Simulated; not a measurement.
**LaAu2Ge2 (I4/mmm): from the first guess to the electronic structure**

Aim: bring LaAu2Ge2 (I4/mmm) to zero pressure, then compute its bands, density of states and charges.

Computed with an electronic-structure code (DFT PBE, scalar-relativistic, plane waves, PAW, unless a step's input says otherwise).

## 1. The structure to begin with

The structure is tetragonal, space group I4/mmm (No. 139). The conventional cell has a = 4.422 Å, b = 4.422 Å, c = 10.450 Å, α = 90.00°, β = 90.00°, γ = 90.00°. Around La (site symmetry 4/mmm) lie 8 Ge at 3.36 Å and 8 Au at 3.42 Å. Ge (site symmetry 4mm) has 1 Ge at 2.46 Å and 4 Au at 2.61 Å as nearest neighbours. Au (site symmetry -4m2) has 4 Ge at 2.61 Å as nearest neighbours.

Structure file:

```
La Ge Au
1.0
    -2.21100    2.21100    5.22500
     2.21100   -2.21100    5.22500
     2.21100    2.21100   -5.22500
La Ge Au
1 2 2
Direct
  0.00000 0.00000 0.00000
  0.61752 0.61752 0.00000
  0.38248 0.38248 0.00000
  0.75000 0.25000 0.50000
  0.25000 0.75000 0.50000
```

## 2. Relaxing cell and atoms

input.yaml reads:

```yaml
crystal:
  lattice:
    - [-2.211, 2.211, 5.225]
    - [2.211, -2.211, 5.225]
    - [2.211, 2.211, -5.225]
  atoms:
    - { symbol: La, position: [0.0, 0.0, 0.0] }
    - { symbol: Ge, position: [0.61751769, 0.61751769, 0.0] }
    - { symbol: Ge, position: [0.38248231, 0.38248231, 0.0] }
    - { symbol: Au, position: [0.75, 0.25, 0.5] }
    - { symbol: Au, position: [0.25, 0.75, 0.5] }
basis:
  ecutwfc: 420
  ecutrho_ratio: 4
kpoints:
  mp_grid: { grid: [12, 12, 12] }
hamiltonian:
  xc: pbe
scf:
  occupations: { method: gaussian, width: 0.05 }
output:
  forces: true
  stress: true
  eigenvalues: true
relax:
  f_tol: 0.01
  max_steps: 60
  cell: { stress_tol: 0.04 }
```

Started as:

```console
$ dft run input.yaml --threads 2 --pin off --max-ram 5120MiB --backend cpu --events-out ev --progress --plain --runs-dir out
```

After this run come: The electronic structure.

Before running it: what results should come out? Wanted: space group; conventional cell; volume; pressure; gap; states at the Fermi level; Bader charges.

The runs gave:

| quantity | value |
| --- | --- |
| space group | I4/mmm (No. 139) |
| conventional cell | a = 4.500 Å, b = 4.500 Å, c = 10.576 Å, α = 90.00°, β = 90.00°, γ = 90.00° |
| volume | 21.421 Å³/atom |
| pressure | 0.00 GPa |
| gap | none (metal) |
| states at the Fermi level | 1.5 per eV per cell |
| Bader charges | La +1.53; Ge -0.07; Au -0.69 e |

In words: From the first run shown, the volume went from 20.43 to 21.42 Å³/atom (+4.8 %) in one relaxation, where the pressure is zero within 0.01 GPa. It comes out metallic; the largest share of the states at the Fermi level is Ge 4p (37 % of the projected weight, then La 5d with 30 %). The Bader partition leaves La most positive, at +1.53 e. A measured lattice constant a of LaAu2Ge2 is 4.422 Å (300 K; powder; “Magnetocrystalline anisotropy in RAu2Ge2 (R = La, Ce and Pr) single crystals”, 2009, arxiv:0910.5310); the calculated 4.500 Å misses it by +1.8 %. The calculation is for 0 K without zero-point motion. A measured lattice constant c of LaAu2Ge2 is 10.45 Å (300 K; powder; “Magnetocrystalline anisotropy in RAu2Ge2 (R = La, Ce and Pr) single crystals”, 2009, arxiv:0910.5310); the calculated 10.576 Å misses it by +1.2 %. Spin–orbit coupling is left out, though the cell holds Au; in elements this heavy it can shift levels and gaps by tenths of an eV.

**Sources of the measured values.**

From “Magnetocrystalline anisotropy in RAu2Ge2 (R = La, Ce and Pr) single crystals”, 2009, arxiv:0910.5310, for a powder of LaAu2Ge2 at 300 K: lattice constant a 4.422 Å; lattice constant c 10.45 Å.

Wall time of the runs with 5 atoms in the input: PBE single point, 2.9 min; PBE cell relaxation, 3.7 min. They ran on 2 threads of Intel Xeon at 2.7 GHz. Each time covers all that its run computed. The hosts were shared, so the times are rough. The program was a development build.
